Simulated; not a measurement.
# Sr2NiWO6 (I4/m): the volume at zero pressure, part 2 of 3

Aim: the volume at which the pressure of Sr2NiWO6 (I4/m) vanishes.

DFT r²SCAN, scalar-relativistic, plane waves, PAW. Earlier steps stand in the parts before.

## (3) Another level, run 2

input.yaml reads:

```yaml
crystal:
  lattice:
    - [-2.7945239657, 2.7945239657, 4.0020625796]
    - [2.7945239657, -2.7945239657, 4.0020625796]
    - [2.7945239657, 2.7945239657, -4.0020625796]
  atoms:
    - { symbol: Sr, position: [0.75, 0.25, 0.5] }
    - { symbol: Sr, position: [0.25, 0.75, 0.5] }
    - { symbol: Ni, position: [0.0, 0.0, 0.0], spin: 2.0 }
    - { symbol: W, position: [0.5, 0.5, 0.0] }
    - { symbol: O, position: [0.2200036718, 0.297168387, 0.5171720588] }
    - { symbol: O, position: [0.297168387, 0.7799963282, 0.0771647153] }
    - { symbol: O, position: [0.7799963282, 0.702831613, 0.4828279412] }
    - { symbol: O, position: [0.702831613, 0.2200036718, 0.9228352847] }
    - { symbol: O, position: [0.258394394, 0.258394394, 0.0] }
    - { symbol: O, position: [0.741605606, 0.741605606, 0.0] }
basis:
  ecutwfc: 500
  ecutrho_ratio: 4
kpoints:
  mp_grid: { grid: [6, 6, 6] }
hamiltonian:
  xc: r2scan
scf:
  occupations: { method: gaussian, width: 0.05 }
output:
  forces: true
  stress: true
  eigenvalues: true
  populations: true
magnetization:
  spin_polarized: true
relax:
  f_tol: 0.02
  max_steps: 40
  cell: { stress_tol: 0.2, fix: [volume] }
```

Launch:

```bash
$ dft run input.yaml --threads 8 --pin off --max-ram 22528MiB --backend cpu --events-out ev --progress --plain --runs-dir out
```

Standard output:

```text
Warning: RAYON_NUM_THREADS=8 ignored (pool sized by the plan → 8); use --threads N
Engine: dft, x86_64-unknown-linux-gnu
Pseudopotentials: kind: paw
Pseudopotential: Sr, paw, valence charge 10, recommended cutoff 500 eV (meta_gga), Sr.paw
Pseudopotential: Ni, paw, valence charge 18, recommended cutoff 500 eV (meta_gga), Ni.paw
Pseudopotential: W, paw, valence charge 14, recommended cutoff 500 eV (meta_gga), W.paw
Pseudopotential: O, paw, valence charge 6, recommended cutoff 500 eV (meta_gga), O.paw
Functional definition: r2SCAN
  parameter k0 = 0.174
  parameter k1 = 0.065
  parameter a1 = 4.9479
  exchange = r2scan_x(k0 = k0, k1 = k1, a1 = a1)
  correlation = r2scan_c
Crystal: 10 atoms, lattice volume = 125.014 Å³
Basis set: ecut = 500 eV, 3143 PW (Γ), exchange–correlation on 180×180×180 points (64 copies of the dense FFT grid, shifted against one another)
Bands: 55, of which v1, the nominal top of the filled ones, is band 44 counted from 1 (43 counted from 0)
Symmetry: 8 space group operations
Space group: I4/m (ITA 87), of the structure as read, at distance tolerance 5.0e-5 Å
Magnetic group: BNS 87.75 (UNI 735), of the structure as read, at distance tolerance 5.0e-5 Å
k-points: 36 of 216
Non-local potential: Sr, projectors of the file, l = 0: 3, l = 1: 2, l = 2: 2
Non-local potential: Ni, projectors of the file, l = 0: 3, l = 1: 2, l = 2: 3, l = 3: 1
Non-local potential: W, projectors of the file, l = 0: 3, l = 1: 2, l = 2: 2, l = 3: 1
Non-local potential: O, projectors of the file, l = 0: 2, l = 1: 2, l = 2: 1
PAW form: soft (Blöchl's): semilocal exchange-correlation on the pseudo side does not see the compensation charge
PAW frozen core: Sr, regenerated for the run's functional (the file was generated under x = pbe(κ = 0.804, μ = 0.2195149727645171), c = pbe(β = 0.06672455060314922))
PAW frozen core: Ni, regenerated for the run's functional (the file was generated under x = pbe(κ = 0.804, μ = 0.2195149727645171), c = pbe(β = 0.06672455060314922))
PAW frozen core: W, regenerated for the run's functional (the file was generated under x = pbe(κ = 0.804, μ = 0.2195149727645171), c = pbe(β = 0.06672455060314922))
PAW frozen core: O, regenerated for the run's functional (the file was generated under x = pbe(κ = 0.804, μ = 0.2195149727645171), c = pbe(β = 0.06672455060314922))
PAW one-centre angular grid: Sr, 302 points (default); XC on 160 Gauss nodes
PAW one-centre angular grid: Ni, 590 points (default); XC on 160 Gauss nodes
PAW one-centre angular grid: W, 590 points (default); XC on 160 Gauss nodes
PAW one-centre angular grid: O, 302 points (default); XC on 160 Gauss nodes
Initial density: superposition of atomic densities (chi_scale 0.1, normalization cell, long waves kept (reshape's long-wave potential 0.01 eV rms))
Starting moments: Σ|m| = 2 μB on 1 of 10 sites
Initial wavefunctions: pseudopotential atomic-orbital guess
Functional: x = r2scan, c = r2scan; τ floored in thin density (d = 2e-4 eV/Å³)
SCF iter   1: F=—  HF=-26780.252854 eV  |F-HF|=—  |Δ(HF+E_count)|=         —  Δρ=9.56e-2 (↑6.31e-2 ↓9.56e-2)  dr2=4.04e1  dr2_τ=2.92e-1  dr2_m=7.57e-1  M=2.000 μB ∫|m|=2.006 μB  β_m=1.00  ethr=3.10e-3  ⟨swp⟩=8.7  Hψ=18502  notcnv=0
Mixer restart at iter 1: flushing history
preconditioner: auto → Resta (q_TF=auto, 2.573 Å⁻¹)  ε∞=4.6  [insulator: Δε(μ)=0.442 eV  Ē_g=14.337 eV  σ=0.050 eV  W_gap=1.00  n_scr=26 (ndim 8)  ℏωp=27.4 eV  f_vac=0.000  D(μ)=0.00/eV (n_scr^D=0)  ε∞_Penn≈4.6]
spin=Collinear: Resta preconditioning applied to the charge; magnetization (m = ρ↑ − ρ↓) channel mixes plain (no charge-response kernel on spin).
SCF iter   2: F=—  HF=-26775.845295 eV  |F-HF|=—  |Δ(HF+E_count)|=    4.41e0  Δρ=3.94e-2 (↑3.94e-2 ↓3.48e-2)  dr2=9.98e0  dr2_τ=8.11e-2  dr2_m=2.54e-1  M=2.000 μB ∫|m|=2.136 μB  β_m=1.00  ethr=3.10e-3  ⟨swp⟩=4.0  Hψ=8881  notcnv=0  defer=357  κ⁻¹=1.0e0(r=1)
SCF iter   3: F=—  HF=-26774.741522 eV  |F-HF|=—  |Δ(HF+E_count)|=    1.10e0  Δρ=1.85e-2 (↑1.85e-2 ↓1.73e-2)  dr2=1.36e0  dr2_τ=3.08e-2  dr2_m=2.83e-2  M=2.000 μB ∫|m|=2.140 μB  β_m=1.00  ethr=3.10e-3  ⟨swp⟩=3.7  Hψ=8737  notcnv=0  defer=357  κ⁻¹=1.5e-1(r=2)
SCF iter   4: F=—  HF=-26774.917392 eV  |F-HF|=—  |Δ(HF+E_count)|=   1.76e-1  Δρ=1.07e-2 (↑1.07e-2 ↓9.94e-3)  dr2=3.65e-1  dr2_τ=5.39e-3  dr2_m=1.17e-3  M=2.000 μB ∫|m|=2.119 μB  β_m=1.00  ethr=1.55e-3  ⟨swp⟩=3.9  Hψ=7451  notcnv=0  defer=361  κ⁻¹=1.0e-2(r=3)
SCF iter   5: F=—  HF=-26775.011059 eV  |F-HF|=—  |Δ(HF+E_count)|=   9.37e-2  Δρ=5.37e-3 (↑4.73e-3 ↓5.37e-3)  dr2=9.97e-2  dr2_τ=1.29e-3  dr2_m=1.39e-3  M=2.000 μB ∫|m|=2.105 μB  β_m=1.00  ethr=4.15e-4  ⟨swp⟩=3.6  Hψ=8025  notcnv=0  defer=361  κ⁻¹=2.3e-3(r=4)
SCF iter   6: F=—  HF=-26775.038106 eV  |F-HF|=—  |Δ(HF+E_count)|=         —  Δρ=2.95e-3 (↑2.38e-3 ↓2.95e-3)  dr2=3.31e-2  dr2_τ=3.49e-4  dr2_m=4.48e-4  M=2.000 μB ∫|m|=2.099 μB  β_m=1.00  ethr=1.13e-4  ⟨swp⟩=3.4  Hψ=7006  notcnv=0  defer=369
Mixer restart at iter 6: flushing history
SCF iter   7: F=—  HF=-26775.037484 eV  |F-HF|=—  |Δ(HF+E_count)|=   6.22e-4  Δρ=1.92e-3 (↑1.89e-3 ↓1.92e-3)  dr2=1.84e-2  dr2_τ=1.84e-4  dr2_m=1.79e-6  M=2.000 μB ∫|m|=2.099 μB  β_m=1.00  ethr=3.76e-5  ⟨swp⟩=1.2  Hψ=4016  notcnv=0  defer=368  κ⁻¹=1.0e0(r=1)
SCF iter   8: F=—  HF=-26775.037308 eV  |F-HF|=—  |Δ(HF+E_count)|=   1.75e-4  Δρ=7.26e-4 (↑7.18e-4 ↓7.26e-4)  dr2=2.17e-3  dr2_τ=3.57e-5  dr2_m=1.18e-5  M=2.000 μB ∫|m|=2.097 μB  β_m=1.00  ethr=2.09e-5  ⟨swp⟩=2.0  Hψ=5896  notcnv=0  defer=368  κ⁻¹=3.0e-2(r=2)
SCF iter   9: F=—  HF=-26775.037456 eV  |F-HF|=—  |Δ(HF+E_count)|=   1.48e-4  Δρ=4.10e-4 (↑3.96e-4 ↓4.10e-4)  dr2=7.07e-4  dr2_τ=1.18e-5  dr2_m=1.86e-7  M=2.000 μB ∫|m|=2.096 μB  β_m=1.00  ethr=2.46e-6  ⟨swp⟩=2.0  Hψ=6245  notcnv=0  defer=366  κ⁻¹=1.0e-2(r=3)
SCF iter  10: F=—  HF=-26775.037745 eV  |F-HF|=—  |Δ(HF+E_count)|=   2.89e-4  Δρ=1.93e-4 (↑1.61e-4 ↓1.93e-4)  dr2=1.24e-4  dr2_τ=1.80e-6  dr2_m=6.06e-7  M=2.000 μB ∫|m|=2.096 μB  β_m=1.00  ethr=8.03e-7  ⟨swp⟩=2.0  Hψ=5956  notcnv=0  defer=366  κ⁻¹=1.9e-3(r=4)
SCF iter  11: F=—  HF=-26775.037827 eV  |F-HF|=—  |Δ(HF+E_count)|=   8.24e-5  Δρ=9.58e-5 (↑8.83e-5 ↓9.58e-5)  dr2=3.23e-5  dr2_τ=3.84e-7  dr2_m=6.03e-8  M=2.000 μB ∫|m|=2.096 μB  β_m=1.00  ethr=1.41e-7  ⟨swp⟩=2.0  Hψ=6101  notcnv=0  defer=366  κ⁻¹=3.5e-4(r=5)
SCF iter  12: F=—  HF=-26775.037831 eV  |F-HF|=—  |Δ(HF+E_count)|=   4.18e-6  Δρ=3.32e-5 (↑3.32e-5 ↓3.25e-5)  dr2=5.01e-6  dr2_τ=6.79e-8  dr2_m=1.05e-8  M=2.000 μB ∫|m|=2.096 μB  β_m=1.00  ethr=3.68e-8  ⟨swp⟩=2.5  Hψ=5673  notcnv=0  defer=366  κ⁻¹=1.9e-4(r=6)
SCF iter  13: F=—  HF=-26775.037832 eV  |F-HF|=—  |Δ(HF+E_count)|=   1.09e-6  Δρ=1.94e-5 (↑1.62e-5 ↓1.94e-5)  dr2=5.21e-7  dr2_τ=1.02e-8  dr2_m=8.00e-9  M=2.000 μB ∫|m|=2.096 μB  β_m=1.00  ethr=5.69e-9  ⟨swp⟩=2.1  Hψ=6948  notcnv=0  defer=366  κ⁻¹=8.9e-6(r=7)
SCF iter  14: F=—  HF=-26775.037833 eV  |F-HF|=—  |Δ(HF+E_count)|=   1.06e-6  Δρ=9.43e-6 (↑8.59e-6 ↓9.43e-6)  dr2=1.29e-7  dr2_τ=2.98e-9  dr2_m=1.36e-9  M=2.000 μB ∫|m|=2.096 μB  β_m=1.00  ethr=5.92e-10  ⟨swp⟩=2.0  Hψ=7126  notcnv=0  defer=366  κ⁻¹=2.6e-6(r=8)
SCF iter  15: F=—  HF=-26775.037834 eV  |F-HF|=—  |Δ(HF+E_count)|=   3.05e-7  Δρ=4.17e-6 (↑3.22e-6 ↓4.17e-6)  dr2=2.06e-8  dr2_τ=5.52e-10  dr2_m=4.78e-10  M=2.000 μB ∫|m|=2.096 μB  β_m=1.00  ethr=1.47e-10  ⟨swp⟩=2.0  Hψ=7128  notcnv=0  defer=366  κ⁻¹=2.7e-7(r=8)
SCF iter  16: F=-26775.037834 eV  HF=-26775.037834 eV  |F-HF|=3.38e-8  |Δ(HF+E_count)|=   1.04e-8  Δρ=3.67e-6 (↑2.67e-6 ↓3.67e-6)  dr2=1.28e-8  dr2_τ=2.92e-10  dr2_m=5.96e-10  M=2.000 μB ∫|m|=2.096 μB  ethr=2.34e-11  ⟨swp⟩=12.8  Hψ=19606  notcnv=0
SCF 1 converged in 16 iterations: F = -26775.037834 eV  dr2 = 1.28e-8
relax step   1: F+E_penalty+E_count = -26775.03783369 eV  Δ(F+E_penalty+E_count) = +0.000e0 eV  max|allowed force component| = 2.984e-1 eV/Å  Δτ_max = 0.0000 Å  P = -4.339 GPa  Ω = 125.014 Å³  fix = [volume]  reactions: volume -4.339 GPa  (16 SCF iters, dr2 threshold 1.00e-7 eV, accepted)
[... 16 lines left out ...]
relax step   2: F+E_penalty+E_count = -26775.04773459 eV  Δ(F+E_penalty+E_count) = -9.901e-3 eV  max|allowed force component| = 3.074e-2 eV/Å  Δτ_max = 0.0163 Å  P = -3.545 GPa  Ω = 125.014 Å³  energy of the carried Pulay correction = +1.533e-16 eV  fix = [volume]  reactions: volume -3.545 GPa  (9 SCF iters, dr2 threshold 1.00e-6 eV, accepted)
[... 14 lines left out ...]
relax step   3: F+E_penalty+E_count = -26775.04864380 eV  Δ(F+E_penalty+E_count) = -9.092e-4 eV  max|allowed force component| = 3.002e-2 eV/Å  Δτ_max = 0.0089 Å  P = -3.449 GPa  Ω = 125.014 Å³  energy of the carried Pulay correction = +1.303e-15 eV  fix = [volume]  reactions: volume -3.449 GPa  (10 SCF iters, dr2 threshold 5.90e-8 eV, accepted)
[... 15 lines left out ...]
relax step   4: F+E_penalty+E_count = -26775.04921553 eV  Δ(F+E_penalty+E_count) = -5.717e-4 eV  max|allowed force component| = 6.743e-3 eV/Å  Δτ_max = 0.0125 Å  P = -3.479 GPa  Ω = 125.014 Å³  energy of the carried Pulay correction = -5.110e-17 eV  fix = [volume]  reactions: volume -3.479 GPa  (11 SCF iters, dr2 threshold 5.63e-8 eV, accepted)
[... 15 lines left out ...]
relax step   5: F+E_penalty+E_count = -26775.04921187 eV  Δ(F+E_penalty+E_count) = +3.657e-6 eV  max|allowed force component| = 6.764e-3 eV/Å  Δτ_max = 0.0000 Å  P = -3.479 GPa  Ω = 125.014 Å³  fix = [volume]  reactions: volume -3.479 GPa  stress off target by 1.47e-2 GPa on what of the cell is left free  SCF on the basis re-selected at this cell (its energy is not comparable with the rows above)  (9 SCF iters)
basis re-selected at this cell: Δ(F+E_penalty+E_count) = +3.657e-6 eV, ΔP = -0.000 GPa vs the last step (what re-selecting the basis moved, of the pressure what is left beyond the Pulay correction that the steps carried, after the strain that the cell walked since its last selection, with what the two solves' SCF thresholds leave and, on support functions, any second-order correction that the steps lacked; it is no measure of the basis error at this ecutwfc). This SCF's stress stands 1.47e-2 GPa from its target on what of the cell is left free (relax.cell.stress_tol is 2.00e-1 GPa) and its largest allowed force component is 6.76e-3 eV/Å (relax.f_tol is 2.00e-2 eV/Å): within both
SCF converged after 9 iterations
Stability not checked: this state was not tested for a lower state beside it, because the mixer in use, unlike msr1, does not test its closes by its own steps (another_mixer; see scf.mixing.algorithm and scf.lower_state_search)
Magnetization: 2.0000 μB (45.0000 up, 43.0000 down)
Absolute magnetization: 2.0954 μB (∫|ρ↑−ρ↓|, with the PAW one-centre terms)
Spin contamination: 0.0047 ħ² per cell (⟨S²⟩ above its minimum at these occupations)
Per-site moments (μB) at R_I (Å): [(-0.00135154618194697, 1.0850467722143669), (-0.0013515461819468917, 1.0850467722143669), (1.679405950683993, 0.8529909442967784), (0.017948473165906087, 0.7931137922131422), (0.045659945093625996, 0.7931137922131422), (0.045659945093625975, 0.7931137922131422), (0.04565994509362609, 0.7931137922131423), (0.045659945093625816, 0.7931137922131423), (0.04476391874897475, 0.7942679412106985), (0.044763918748975, 0.7942679412106982)]
Free energy (F): -26775.049212 eV
Harris-Foulkes:  -26775.049212 eV  (|F-HF|=1.20e-10)
Internal energy: -26775.049212 eV  (E = F + TS)
E sigma→0 (E₀):  -26775.049212 eV
Fermi energy:    11.430933 eV
--- Per-component energies (eV) ---
  E_band       = -777.900718
  E_kinetic    = 2273.435684
  E_local      = -8830.559562  (includes V_loc(G=0)·N_el)
  E_nonlocal   = 1330.394112
  E_hartree    = 3365.250582
  E_xc         = -1095.998131
  E_vxc        = -1365.444995  (∫ρ·V_xc dr)
  E_paw        = -16628.620790  (= ΣΔE_a)
  E_vpaw       = -997.007300  (= ΣTr[D̂ρ^β])
  E_aug_tail   = 0.006062  (compensation charges beyond the density's cutoff)
  E_vtau       = 80.774627  (kinetic-family band-sum trace: ∫τ·v_τ [+ j·A + Jᵃ·Aᵃ] dr)
  E_ewald      = -7187.585433
  E_core_change = -1.371736  (= ΣΔE_core)
  E_smearing   = -0.000000  (= −TS)
  E_closure    = 0.000000  (closes the sum)
  Σ components = -26775.049212   (vs F -26775.049212, Δ=0.00e0)
--- Forces (eV/Å), atoms counted from 1 ---
  atom   1  Sr    -0.00000000     0.00000000     0.00000000
  atom   2  Sr    -0.00000000     0.00000000     0.00000000
  atom   3  Ni     0.00000000    -0.00000000    -0.00000000
  atom   4  W      0.00000000     0.00000000     0.00000000
  atom   5  O     -0.00676368    -0.00433481     0.00000000
  atom   6  O      0.00433481    -0.00676368    -0.00000000
  atom   7  O      0.00676368     0.00433481    -0.00000000
  atom   8  O     -0.00433481     0.00676368    -0.00000000
  atom   9  O      0.00000000    -0.00000000    -0.00166341
  atom  10  O      0.00000000    -0.00000000     0.00166341
  max |Σ_I F_I| component: 1.73e-17 eV/Å
--- Stress (GPa, compression-positive) ---
       -3.471748       0.000019       0.000000
       -0.000019      -3.471748       0.000000
        0.000000       0.000000      -3.493797
  P = ⅓ Tr σ = -3.4791 GPa (-34.791 kbar)
--- Band table (eV; the first three rows and the last of 72) ---
  k-point 0 ↑: bands = ["-97.7337", "-66.7494", "-56.6282", "-56.6144", "-56.6144", "-30.3244", "-30.3176", "-30.3176", "-24.1481", "-24.0970", "-9.1416", "-8.3676", "-8.2448", "-7.6961", "-7.6961", "-7.6786", "-5.7704", "-5.7704", "-5.5432", "-5.5111", "-5.4791", "-5.4791", "3.7988", "4.2544", "4.2663", "5.2034", "5.2379", "5.2379", "6.4517", "6.4820", "6.4820", "8.2439", "8.3156", "8.3156", "8.4154", "8.4154", "8.4237", "8.4589", "8.6089", "8.8728", "8.8979", "8.8979", "9.2806", "9.3949", "9.3949", "13.2471", "13.2471", "13.3475", "15.5553", "15.8193", "16.4110", "17.1019", "17.1395", "17.1395", "18.5761"]
[... 3 lines left out ...]
--- Relaxed structure (4 steps of the walk, 4 accepted, 1 SCFs on fresh bases) ---
  F+E_penalty+E_count = -26775.04921187 eV   max|allowed force component| = 6.764e-3 eV/Å   (the final SCF, on the basis selected at the relaxed cell)
  cell:  # Å, volume = 125.0143 Å³
    - [-2.795980256776072, 2.795980256776072, 3.997894703091707]
    - [2.795980256776072, -2.795980256776072, 3.997894703091707]
    - [2.795980256776072, 2.795980256776072, -3.997894703091707]
  atoms:
    - { symbol: Sr, position: [0.75, 0.25, 0.5] }
    - { symbol: Sr, position: [0.25, 0.75, 0.5] }
    - { symbol: Ni, position: [-4.3906171928549276e-20, 2.650687949970308e-21, -1.5518953292840035e-20] }
    - { symbol: W, position: [0.5, 0.5, -1.551895329283979e-20] }
    - { symbol: O, position: [0.2252646269693416, 0.29325970275426877, 0.5185243297236103] }
    - { symbol: O, position: [0.29325970275426866, 0.7747353730306585, 0.06799507578492714] }
    - { symbol: O, position: [0.7747353730306585, 0.7067402972457313, 0.4814756702763898] }
    - { symbol: O, position: [0.7067402972457314, 0.22526462696934152, 0.932004924215073] }
    - { symbol: O, position: [0.2591859988446406, 0.2591859988446406, -1.5518953292839975e-20] }
    - { symbol: O, position: [0.7408140011553593, 0.7408140011553593, -1.551895329284015e-20] }
--- Löwdin populations: 10 sites ---
  site symbol       q [e]    m [muB]
     0     Sr      8.2706    -0.0014
     1     Sr      8.2706    -0.0014
     2     Ni     16.7435     1.6477
     3      W     12.2368     0.0165
     4      O      6.9622     0.0571
     5      O      6.9622     0.0571
     6      O      6.9622     0.0571
     7      O      6.9622     0.0571
     8      O      6.9643     0.0557
     9      O      6.9643     0.0557
  spilling = 0.007968 (of n_electrons = 88.000000)
```

Wall time 43 s (8 threads of Intel Xeon Platinum 8375C at 2.90GHz (Ice Lake), shared host); peak memory 1.5 GiB.

The steps of the relaxation:

```csv
step,energy from step 1 (meV/atom),largest force component (eV/Å),pressure (GPa),volume (Å³/atom)
1,0.0,0.298,-4.34,12.501
2,-1.0,0.031,-3.54,12.501
3,-1.1,0.030,-3.45,12.501
4,-1.1,0.007,-3.48,12.501
5,-1.1,0.007,-3.48,12.501
```

Step 1 is the start. Step 5 repeats the geometry before it on a plane-wave basis chosen anew for the final cell, which leaves the energy as it was. The run keeps the 8 symmetry operations that it found, so it can't reach a distortion that breaks them.

Read off: volume 12.501 Å³/atom, pressure -3.48 GPa, gap on the mesh 2.35 eV, moments in the atoms' spheres Ni 1.68 μB.

[end of part 2 of 3]
